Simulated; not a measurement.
# TlNiF3: a scan of the volume, part 3 of 4

This session on TlNiF3 sets out to follow energy and moments against volume.

DFT PBE+U, scalar-relativistic, plane waves, PAW.

### 5 V/V0 = 0.92, start: ferromagnetic

Input file input.yaml:

```yaml
crystal:
  lattice:
    - [3.9753182559, 0.0, 0.0]
    - [0.0, 3.9753182559, 0.0]
    - [0.0, 0.0, 3.9753182559]
  atoms:
    - { symbol: Tl, position: [0.5, 0.5, 0.5] }
    - { symbol: Ni, position: [0.0, 0.0, 0.0], spin: 2.0 }
    - { symbol: F, position: [0.5, 0.0, 0.0] }
    - { symbol: F, position: [0.0, 0.5, 0.0] }
    - { symbol: F, position: [0.0, 0.0, 0.5] }
basis:
  ecutwfc: 420
kpoints:
  mp_grid: { grid: [6, 6, 6] }
hamiltonian:
  xc: pbe
  hubbard: { sites: [{ species: Ni, l: d, u_eff: 6.2 }] }
scf:
  occupations: { method: gaussian, width: 0.02 }
output:
  forces: true
  stress: true
  eigenvalues: true
  populations: true
magnetization:
  spin_polarized: true
```

Launch:

```console
> dft run input.yaml --threads 1 --pin off --max-ram 2560MiB --backend cpu --events-out ev --progress --plain --runs-dir out
```

Standard output:

```text
Warning: RAYON_NUM_THREADS=1 ignored (pool sized by the plan → 1); use --threads N
Tl: projections on atomic orbitals take those of the free atom [Xe 4f14] 5d10 6s2 6p1, of charge +0.00 (hamiltonian.pseudopotentials.projection_atoms); the dataset's partial waves leave at most 3.0e-5 of an orbital's norm unspanned inside its sphere
Ni: projections on atomic orbitals take those of the free atom [Ne] 3s2 3p6 3d8 4s2, of charge +0.00 (hamiltonian.pseudopotentials.projection_atoms); the dataset's partial waves leave at most 1.6e-6 of an orbital's norm unspanned inside its sphere
F: projections on atomic orbitals take those of the free atom [He] 2s2 2p5, of charge +0.00 (hamiltonian.pseudopotentials.projection_atoms); the dataset's partial waves leave at most 1.6e-8 of an orbital's norm unspanned inside its sphere
[... 10 set-up lines as earlier in the session ...]
Crystal: 5 atoms, lattice volume = 62.823 Å³
Basis set: ecut = 420 eV, 1237 PW (Γ), exchange–correlation on 54×54×54 points (8 copies of the dense FFT grid, shifted against one another)
Bands: 33, of which v1, the nominal top of the filled ones, is band 26 counted from 1 (25 counted from 0)
[... 1 set-up line as earlier in the session ...]
Space group: Pm-3m (ITA 221), of the structure as read, at distance tolerance 4.0e-5 Å
Magnetic group: BNS 221.92 (UNI 1594), of the structure as read, at distance tolerance 4.0e-5 Å
k-points: 20 of 216
[... 8 set-up lines as earlier in the session ...]
Starting moments: Σ|m| = 2 μB on 1 of 5 sites
[... 2 set-up lines as earlier in the session ...]
SCF iter   1: F=—  HF=-19722.356699 eV  |F-HF|=—  |Δ(HF+E_count)|=         —  Δρ=3.14e-1 (↑1.29e-1 ↓3.14e-1)  dr2=9.03e1  dr2_m=6.93e0  M=0.578 μB ∫|m|=0.591 μB  β_m=0.30  ethr=3.10e-3  ⟨swp⟩=6.6  Hψ=5374  notcnv=0
preconditioner: auto → Kerker (q_TF=auto, 2.644 Å⁻¹)  [metal: Δε(μ)=0.005 eV  Ē_g=16.254 eV  σ=0.020 eV  W_gap=0.15  n_scr=18 (ndim 8)  ℏωp=31.1 eV  f_vac=0.000  D(μ)=4.36/eV (n_scr^D=56)]
spin=Collinear: Kerker preconditioning applied to the charge; magnetization (m = ρ↑ − ρ↓) channel mixes plain (no charge-response kernel on spin).
SCF iter   2: F=—  HF=-19706.584059 eV  |F-HF|=—  |Δ(HF+E_count)|=    1.58e1  Δρ=5.51e-2 (↑3.87e-2 ↓5.51e-2)  dr2=4.29e0  dr2_m=2.18e-1  M=1.405 μB ∫|m|=1.409 μB  β_m=0.30  ethr=3.10e-3  ⟨swp⟩=3.8  Hψ=3481  notcnv=0  defer=89
SCF iter   3: F=—  HF=-19706.207932 eV  |F-HF|=—  |Δ(HF+E_count)|=   3.76e-1  Δρ=5.28e-2 (↑2.80e-2 ↓5.28e-2)  dr2=1.65e0  dr2_m=4.85e-1  M=1.845 μB ∫|m|=1.858 μB  β_m=1.00  ethr=3.10e-3  ⟨swp⟩=2.9  Hψ=2586  notcnv=0  defer=91
SCF iter   4: F=—  HF=-19706.634299 eV  |F-HF|=—  |Δ(HF+E_count)|=   4.26e-1  Δρ=1.84e-2 (↑1.84e-2 ↓1.77e-2)  dr2=4.05e-1  dr2_m=1.04e-1  M=2.000 μB ∫|m|=2.027 μB  β_m=1.00  ethr=3.10e-3  ⟨swp⟩=2.5  Hψ=2796  notcnv=0  defer=87
SCF iter   5: F=—  HF=-19707.261448 eV  |F-HF|=—  |Δ(HF+E_count)|=   6.27e-1  Δρ=1.26e-2 (↑6.48e-3 ↓1.26e-2)  dr2=1.98e-1  dr2_m=1.70e-2  M=2.000 μB ∫|m|=2.033 μB  β_m=1.00  ethr=7.79e-4  ⟨swp⟩=2.2  Hψ=2326  notcnv=0  defer=85
SCF iter   6: F=—  HF=-19707.624038 eV  |F-HF|=—  |Δ(HF+E_count)|=   3.63e-1  Δρ=7.00e-3 (↑5.70e-3 ↓7.00e-3)  dr2=1.24e-1  dr2_m=1.33e-3  M=2.000 μB ∫|m|=2.032 μB  β_m=0.30  ethr=3.81e-4  ⟨swp⟩=2.9  Hψ=2513  notcnv=0  defer=85
Mixer restart at iter 6: flushing history
spin-set hold released at iteration 6 (site moments contracting): the magnetisation degrees of freedom join the quasi-Newton model from the next iteration; the mixer history was flushed
SCF iter   7: F=—  HF=-19707.866215 eV  |F-HF|=—  |Δ(HF+E_count)|=   2.42e-1  Δρ=5.18e-3 (↑3.20e-3 ↓5.18e-3)  dr2=7.38e-2  dr2_m=2.50e-3  M=2.000 μB ∫|m|=2.031 μB  β_m=0.65  ethr=2.38e-4  ⟨swp⟩=2.0  Hψ=1862  notcnv=0  defer=85
SCF iter   8: F=—  HF=-19708.127584 eV  |F-HF|=—  |Δ(HF+E_count)|=   2.61e-1  Δρ=3.86e-3 (↑2.32e-3 ↓3.86e-3)  dr2=3.32e-2  dr2_m=9.95e-4  M=2.000 μB ∫|m|=2.029 μB  β_m=0.62  ethr=1.42e-4  ⟨swp⟩=2.5  Hψ=2847  notcnv=0  defer=84
SCF iter   9: F=—  HF=-19708.117582 eV  |F-HF|=—  |Δ(HF+E_count)|=   1.00e-2  Δρ=1.69e-3 (↑1.69e-3 ↓1.35e-3)  dr2=1.09e-2  dr2_m=1.31e-4  M=2.000 μB ∫|m|=2.027 μB  β_m=0.81  ethr=6.39e-5  ⟨swp⟩=2.5  Hψ=2437  notcnv=0  defer=84
SCF iter  10: F=—  HF=-19708.114720 eV  |F-HF|=—  |Δ(HF+E_count)|=   2.86e-3  Δρ=1.08e-3 (↑1.04e-3 ↓1.08e-3)  dr2=3.71e-3  dr2_m=9.65e-7  M=2.000 μB ∫|m|=2.026 μB  β_m=0.81  ethr=2.09e-5  ⟨swp⟩=2.1  Hψ=2097  notcnv=0  defer=84
SCF iter  11: F=—  HF=-19708.113316 eV  |F-HF|=—  |Δ(HF+E_count)|=   1.40e-3  Δρ=5.15e-4 (↑2.63e-4 ↓5.15e-4)  dr2=4.86e-4  dr2_m=1.99e-5  M=2.000 μB ∫|m|=2.025 μB  β_m=0.87  ethr=7.13e-6  ⟨swp⟩=2.0  Hψ=2197  notcnv=0  defer=84
SCF iter  12: F=—  HF=-19708.113177 eV  |F-HF|=—  |Δ(HF+E_count)|=   1.38e-4  Δρ=1.04e-4 (↑1.04e-4 ↓8.60e-5)  dr2=1.64e-5  dr2_m=3.80e-7  M=2.000 μB ∫|m|=2.025 μB  β_m=0.93  ethr=9.35e-7  ⟨swp⟩=2.4  Hψ=1967  notcnv=0  defer=84
SCF iter  13: F=—  HF=-19708.113188 eV  |F-HF|=—  |Δ(HF+E_count)|=   1.03e-5  Δρ=3.82e-5 (↑3.14e-5 ↓3.82e-5)  dr2=2.08e-6  dr2_m=1.89e-8  M=2.000 μB ∫|m|=2.026 μB  β_m=0.97  ethr=3.16e-8  ⟨swp⟩=2.0  Hψ=1881  notcnv=0  defer=84
iter 14 met the thresholds in force, and the SCF goes on: an eigenvalue changes by 0.64 meV, over its tolerance of 0.50 meV (output.eigenvalues, Limitations)
SCF iter  14: F=-19708.113189 eV  HF=-19708.113189 eV  |F-HF|=1.27e-7  |Δ(HF+E_count)|=   1.33e-6  Δρ=7.43e-6 (↑5.91e-6 ↓7.43e-6)  dr2=8.58e-8  dr2_m=1.23e-9  M=2.000 μB ∫|m|=2.026 μB  β_m=0.98  ethr=1.92e-10  ⟨swp⟩=9.0  Hψ=6192  notcnv=0
SCF iter  15: F=-19708.113189 eV  HF=-19708.113189 eV  |F-HF|=1.01e-8  |Δ(HF+E_count)|=   1.41e-7  Δρ=1.62e-6 (↑1.54e-6 ↓1.62e-6)  dr2=5.71e-9  dr2_m=1.67e-10  M=2.000 μB ∫|m|=2.026 μB  ethr=1.65e-10  ⟨swp⟩=2.6  Hψ=4181  notcnv=0
SCF 1 converged in 15 iterations: F = -19708.113189 eV  dr2 = 5.71e-9
[... 1 set-up line as earlier in the session ...]
k-points: 44 of 216
[... 1 set-up line as earlier in the session ...]
Starting moments: Σ|m| = 2 μB on 1 of 5 sites; this step starts from the density that it was given
[... 1 set-up line as earlier in the session ...]
iter 1 solved again at ethr=1.10e-11 eV; its pass at ethr=1.92e-6 eV (dr2=5.71e-9 eV) is discarded
SCF iter   1: F=—  HF=-19708.113189 eV  |F-HF|=—  |Δ(HF+E_count)|=         —  Δρ=1.62e-6 (↑1.54e-6 ↓1.62e-6)  dr2=5.71e-9  dr2_m=1.67e-10  M=2.000 μB ∫|m|=2.026 μB  ethr=1.10e-11  ⟨swp⟩=1.0  Hψ=13846  notcnv=0
preconditioner: auto → Resta (q_TF=auto, 2.644 Å⁻¹)  ε∞=4.7  [insulator: Δε(μ)=3.243 eV  Ē_g=16.119 eV  σ=0.020 eV  W_gap=1.00  n_scr=18 (ndim 8)  ℏωp=31.1 eV  f_vac=0.009  D(μ)=0.00/eV (n_scr^D=0)  ε∞_Penn≈4.7]
spin=Collinear: Resta preconditioning applied to the charge; magnetization (m = ρ↑ − ρ↓) channel mixes plain (no charge-response kernel on spin).
an SCF along what the orbitals of the run's state read of its open shells (or to have them read: on a GPU, or by another smearing), with 40 of the crystal's symmetry operations given up (44 k-points in place of 20), reached no lower state that the run goes on to. This is no proof of a minimum
SCF converged after 15 iterations
an eigenvalue changed by more than its tolerance at an iteration that met the thresholds in force, so the SCF went on 1 time: the last check found none over its tolerance
Magnetization: 2.0000 μB (27.0000 up, 25.0000 down)
Absolute magnetization: 2.0243 μB (∫|ρ↑−ρ↓|, with the PAW one-centre terms)
Spin contamination: 0.0013 ħ² per cell (⟨S²⟩ above its minimum at these occupations)
Per-site moments (μB) at R_I (Å): [(-0.0006768499502899242, 1.1595269796501473), (1.762236934487812, 0.819909390279375), (0.04952050298087827, 0.819909390279375), (0.04952050298087891, 0.819909390279375), (0.04952050298087854, 0.819909390279375)]
Free energy (F): -19708.113189 eV
Harris-Foulkes:  -19708.113189 eV  (|F-HF|=1.01e-8)
Internal energy: -19708.113189 eV  (E = F + TS)
E sigma→0 (E₀):  -19708.113189 eV
Fermi energy:    10.098820 eV
--- Per-component energies (eV) ---
  E_band       = -482.801849
  E_kinetic    = 1228.681982
  E_local      = -7049.890927  (includes V_loc(G=0)·N_el)
  E_nonlocal   = 1182.812874
  E_hartree    = 2864.972171
  E_xc         = -554.377692
  E_vxc        = -557.074470  (∫ρ·V_xc dr)
  E_hubbard    = 0.558738  (on-site DFT+U / exact-exchange correction)
  E_vhub       = -24.210856  (the Hubbard potential's part of the band-sum identity)
  E_paw        = -12394.798046  (= ΣΔE_a)
  E_vpaw       = -993.072843  (= ΣTr[D̂ρ^β])
  E_aug_tail   = 0.006787  (compensation charges beyond the density's cutoff)
  E_ewald      = -4986.079075
  E_smearing   = -0.000000  (= −TS)
  E_closure    = -0.000000  (closes the sum)
  Σ components = -19708.113189   (vs F -19708.113189, Δ=0.00e0)
--- Forces (eV/Å), atoms counted from 1 ---
  atom   1  Tl     0.00000000    -0.00000000     0.00000000
  atom   2  Ni    -0.00000000     0.00000000     0.00000000
  atom   3  F     -0.00000000    -0.00000000    -0.00000000
  atom   4  F      0.00000000     0.00000000     0.00000000
  atom   5  F      0.00000000     0.00000000     0.00000000
  max |Σ_I F_I| component: 6.37e-29 eV/Å
--- Stress (GPa, compression-positive) ---
       15.482085      -0.000000       0.000000
       -0.000000      15.482085       0.000000
        0.000000       0.000000      15.482085
  P = ⅓ Tr σ = 15.4821 GPa (154.821 kbar)
--- Band table (eV; the first three rows and the last of 40) ---
  k-point 0 ↑: bands = ["-95.9851", "-56.3576", "-56.3576", "-56.3576", "-14.4274", "-13.7778", "-13.7778", "-0.3433", "-0.3433", "-0.2350", "-0.2350", "-0.2350", "2.7971", "2.7971", "2.9844", "2.9844", "2.9844", "3.3330", "3.3330", "3.3330", "5.1635", "5.2776", "5.2776", "5.2776", "5.3270", "5.3270", "5.3270", "14.9620", "17.3937", "17.3937", "17.3937", "20.2376", "20.2376"]
  k-point 1 ↑: bands = ["-95.9852", "-56.3577", "-56.3576", "-56.3576", "-14.3754", "-13.7860", "-13.7744", "-0.3748", "-0.3084", "-0.2818", "-0.2818", "-0.2311", "1.7824", "2.7971", "2.9133", "2.9133", "3.3295", "3.3803", "3.3803", "3.4969", "4.7373", "5.2931", "5.3541", "5.3541", "5.4003", "5.4003", "6.4330", "14.7545", "16.6072", "17.2740", "17.2740", "20.5182", "21.5904"]
  k-point 2 ↑: bands = ["-95.9851", "-56.3579", "-56.3576", "-56.3576", "-14.2586", "-13.8130", "-13.7675", "-0.4368", "-0.3701", "-0.3701", "-0.2383", "-0.2231", "0.9191", "2.7717", "2.7717", "2.7970", "3.0792", "3.3224", "3.4859", "3.4859", "5.3117", "5.3245", "5.4605", "5.4605", "5.5805", "5.5805", "7.6343", "13.3206", "17.0280", "17.0280", "17.0974", "21.1889", "22.5806"]
  k-point 19 ↓: bands = ["-93.6467", "-54.0751", "-54.0751", "-54.0751", "-13.7119", "-13.7119", "-13.7119", "-0.2391", "-0.2391", "-0.2391", "-0.1406", "-0.1406", "1.4931", "2.3490", "2.3490", "2.3490", "4.0122", "4.0122", "5.9415", "5.9415", "5.9415", "5.9776", "5.9776", "5.9776", "6.6250", "13.2973", "13.2973", "15.6643", "15.6643", "15.6643", "18.6980", "18.6980", "18.6980"]
Occupation matrices written to <dir>
--- Löwdin populations: 5 sites ---
  site symbol       q [e]    m [muB]
     0     Tl     12.6143    -0.0018
     1     Ni     16.5659     1.8036
     2      F      7.5648     0.0642
     3      F      7.5648     0.0642
     4      F      7.5648     0.0642
  spilling = 0.002409 (of n_electrons = 52.000000)
```

Wall time 20 s (1 thread of Arm Neoverse V1, shared host); peak memory 0.61 GiB.

This run gives -3941.6226 eV/atom at zero smearing, pressure 15.48 GPa and a gap of 3.24 eV on the mesh. Site moments in spheres: Ni +1.76 μB; cell moment 2.00 μB.

### 6 V/V0 = 0.96, start: ferromagnetic

Changes to input.yaml since step 5:

```diff
@@ -2,5 +2,5 @@
   lattice:
-    - [3.9753182559, 0.0, 0.0]
-    - [0.0, 3.9753182559, 0.0]
-    - [0.0, 0.0, 3.9753182559]
+    - [4.0321161904, 0.0, 0.0]
+    - [0.0, 4.0321161904, 0.0]
+    - [0.0, 0.0, 4.0321161904]
   atoms:
@@ -25,2 +25,6 @@
   populations: true
+  write_density: true
+  write_potential: true
+  elf: true
+  volumetric_format: npy
 magnetization:
```

Launch:

```console
> dft run input.yaml --threads 1 --pin off --max-ram 2560MiB --backend cpu --events-out ev --progress --plain --runs-dir out
```

Standard output, shortened:

```text
[...]
SCF converged after 13 iterations
Magnetization: 2.0000 μB (27.0000 up, 25.0000 down)
Absolute magnetization: 2.0236 μB (∫|ρ↑−ρ↓|, with the PAW one-centre terms)
Spin contamination: 0.0013 ħ² per cell (⟨S²⟩ above its minimum at these occupations)
[...]
        0.000000       0.000000       9.968646
  P = ⅓ Tr σ = 9.9686 GPa (99.686 kbar)
--- Band table (eV; the first three rows and the last of 40) ---
[...]
Occupation matrices written to <dir>
--- Löwdin populations: 5 sites ---
  site symbol       q [e]    m [muB]
     0     Tl     12.5990    -0.0016
     1     Ni     16.5602     1.8144
     2      F      7.5715     0.0605
     3      F      7.5715     0.0605
     4      F      7.5715     0.0605
  spilling = 0.002425 (of n_electrons = 52.000000)
```

It took 20 s on 1 thread of Arm Neoverse V1, shared host; peak memory 0.62 GiB.

Per atom:

```
atom  moment in the atom's sphere (μB)  Löwdin electrons
 Tl1                              0.00             12.60
 Ni2                              1.77             16.56
  F3                              0.05              7.57
  F4                              0.05              7.57
  F5                              0.05              7.57
```

Density in a lattice plane of the grid's cell (edges 4.03 and 4.03 Å, at 0.000 of the third edge), which holds Ni and F.

Ten even steps from '0' (0.03 e/Å³) to '9' (60.97 e/Å³):
```
652100000011111000000125
211000000000000000000011
000000000000000000000000
000000000000000000000000
000000000000000000000000
000000000000000000000000
000000000000000000000000
000000000000000000000000
110000000000000000000001
211000000000000000000011
110000000000000000000001
000000000000000000000000
000000000000000000000000
000000000000000000000000
000000000000000000000000
000000000000000000000000
000000000000000000000000
211000000000000000000011
652100000011111000000125
973100000011211000000137
```
Columns run along the first of these edges and rows up along the second, over one cell in 24 and 20 even steps from the bottom left corner. Atoms in the plane (fractional): Ni at (0.00, 0.00), F at (0.50, 0.00), F at (0.00, 0.50).

ELF in the same plane.

Ten even steps from '0' (0.02) to '9' (0.81):
```
775321149997779994112357
554321138999999983112345
222211126899999862111222
111100013578887531000111
111100001234543210000111
655421000011111000012455
999763100000000000136799
999986310000000001368999
679997410000000001479997
568998520000000002589986
679997410000000001479997
999986310000000001368999
999763100000000000136799
655421000011111000012455
111100001234543210000111
111100013578887531000111
222211126899999862111222
554321138999999983112345
775321149997779994112357
986310159986568995101368
```
Columns run along the first of these edges and rows up along the second, over one cell in 24 and 20 even steps from the bottom left corner. Atoms in the plane (fractional): Ni at (0.00, 0.00), F at (0.50, 0.00), F at (0.00, 0.50).

Both are smooth fields of the valence electrons: close to the nuclei they are not physical.

Spin density (up less down) in a lattice plane of the grid's cell (edges 4.03 and 4.03 Å, at 0.000 of the third edge), which holds Ni and F.

Ten even steps from ' ' (0.00 e/Å³) to '@' (7.27 e/Å³):
```
##++::..                                  ..::++
--::                                          ::
....                                          ..
                                                
                                                
                                                
                                                
                                                
                                                
                                                
                                                
                                                
                                                
                                                
                                                
                                                
....                                          ..
--::                                          ::
##++::..                                  ..::++
@@##==::..                              ..::==##
```
Columns run along the first of these edges and rows up along the second, over one cell in 24 and 20 even steps from the bottom left corner. Atoms in the plane (fractional): Ni at (0.00, 0.00), F at (0.50, 0.00), F at (0.00, 0.50).

Outside the cores ELF peaks at 0.82 in the shell around F, 0.6 Å from F.

Result: -3941.6658 eV/atom at zero smearing, pressure 9.97 GPa and a gap of 3.27 eV on the mesh. Site moments in spheres: Ni +1.77 μB; cell moment 2.00 μB.

### 7 V/V0 = 1.04, start: ferromagnetic

Changes to input.yaml since step 6:

```diff
@@ -2,5 +2,5 @@
   lattice:
-    - [4.0321161904, 0.0, 0.0]
-    - [0.0, 4.0321161904, 0.0]
-    - [0.0, 0.0, 4.0321161904]
+    - [4.1411447115, 0.0, 0.0]
+    - [0.0, 4.1411447115, 0.0]
+    - [0.0, 0.0, 4.1411447115]
   atoms:
```

Launch:

```console
> dft run input.yaml --threads 1 --pin off --max-ram 2560MiB --backend cpu --events-out ev --progress --plain --runs-dir out
```

Standard output, shortened:

```text
[...]
SCF converged after 14 iterations
Magnetization: 2.0000 μB (27.0000 up, 25.0000 down)
Absolute magnetization: 2.0222 μB (∫|ρ↑−ρ↓|, with the PAW one-centre terms)
Spin contamination: 0.0013 ħ² per cell (⟨S²⟩ above its minimum at these occupations)
[...]
        0.000000       0.000000       1.997464
  P = ⅓ Tr σ = 1.9975 GPa (19.975 kbar)
--- Band table (eV; the first three rows and the last of 40) ---
[...]
Occupation matrices written to <dir>
--- Löwdin populations: 5 sites ---
  site symbol       q [e]    m [muB]
     0     Tl     12.5691    -0.0013
     1     Ni     16.5508     1.8328
     2      F      7.5838     0.0541
     3      F      7.5838     0.0541
     4      F      7.5838     0.0541
  spilling = 0.002473 (of n_electrons = 52.000000)
```

Wall time 21 s (1 thread of Arm Neoverse V1, shared host); peak memory 0.65 GiB.

By site:

| atom | moment in the atom's sphere (μB) | Löwdin electrons |
| --- | --- | --- |
| Tl1 | 0.00 | 12.57 |
| Ni2 | 1.79 | 16.55 |
| F3 | 0.04 | 7.58 |
| F4 | 0.04 | 7.58 |
| F5 | 0.04 | 7.58 |

Density in a lattice plane of the grid's cell (edges 4.14 and 4.14 Å, at 0.000 of the third edge), which holds Ni and F.

Values in e/Å³, 12 rows by 12 columns:
```
21.57  9.26  1.31  0.33  0.83  3.93  7.17  3.93  0.83  0.33  1.31  9.26
 2.11  1.31  0.39  0.18  0.31  0.87  1.36  0.87  0.31  0.18  0.39  1.31
 0.42  0.33  0.18  0.09  0.10  0.17  0.21  0.17  0.10  0.09  0.18  0.33
 1.27  0.83  0.31  0.10  0.05  0.05  0.05  0.05  0.05  0.10  0.31  0.83
 7.34  3.93  0.87  0.17  0.05  0.03  0.03  0.03  0.05  0.17  0.87  3.93
13.25  7.17  1.36  0.21  0.05  0.03  0.03  0.03  0.05  0.21  1.36  7.17
 7.34  3.93  0.87  0.17  0.05  0.03  0.03  0.03  0.05  0.17  0.87  3.93
 1.27  0.83  0.31  0.10  0.05  0.05  0.05  0.05  0.05  0.10  0.31  0.83
 0.42  0.33  0.18  0.09  0.10  0.17  0.21  0.17  0.10  0.09  0.18  0.33
 2.11  1.31  0.39  0.18  0.31  0.87  1.36  0.87  0.31  0.18  0.39  1.31
21.57  9.26  1.31  0.33  0.83  3.93  7.17  3.93  0.83  0.33  1.31  9.26
60.94 21.57  2.11  0.42  1.27  7.34 13.25  7.34  1.27  0.42  2.11 21.57
```
Columns run along the first of these edges and rows up along the second, over one cell in 12 and 12 even steps from the bottom left corner. Atoms in the plane (fractional): Ni at (0.00, 0.00), F at (0.50, 0.00), F at (0.00, 0.50).

ELF in the same plane.

Ten even steps from '0' (0.01) to '9' (0.81):
```
775310149998789994101357
544321138999999983112344
222210125899999852101222
011100013578887531000111
111100000234543200000111
655321000011111000012355
998753100000000000135789
999986300000000000368999
689997410000000001479998
579998510000000001589997
689997410000000001479998
999986300000000000368999
998753100000000000135789
655321000011111000012355
111100000234543200000111
011100013578887531000111
222210125899999852101222
544321138999999983112344
775310149998789994101357
985310159986568995101358
```
Columns run along the first of these edges and rows up along the second, over one cell in 24 and 20 even steps from the bottom left corner. Atoms in the plane (fractional): Ni at (0.00, 0.00), F at (0.50, 0.00), F at (0.00, 0.50).

Both are smooth fields of the valence electrons: close to the nuclei they are not physical.

Spin density (up less down) in a lattice plane of the grid's cell (edges 4.14 and 4.14 Å, at 0.000 of the third edge), which holds Ni and F.

Ten even steps from '0' (0.00 e/Å³) to '9' (7.23 e/Å³):
```
742100000000000000000124
320000000000000000000002
100000000000000000000000
000000000000000000000000
000000000000000000000000
000000000000000000000000
000000000000000000000000
000000000000000000000000
000000000000000000000000
000000000000000000000000
000000000000000000000000
000000000000000000000000
000000000000000000000000
000000000000000000000000
000000000000000000000000
000000000000000000000000
100000000000000000000000
320000000000000000000002
742100000000000000000124
974210000000000000001247
```
Columns run along the first of these edges and rows up along the second, over one cell in 24 and 20 even steps from the bottom left corner. Atoms in the plane (fractional): Ni at (0.00, 0.00), F at (0.50, 0.00), F at (0.00, 0.50).

Outside the cores ELF peaks at 0.82 in the shell around F, 0.6 Å from F.

This run gives -3941.7046 eV/atom at zero smearing, pressure 2.00 GPa and a gap of 3.31 eV on the mesh. Site moments in spheres: Ni +1.79 μB; cell moment 2.00 μB.

[end of part 3 of 4]
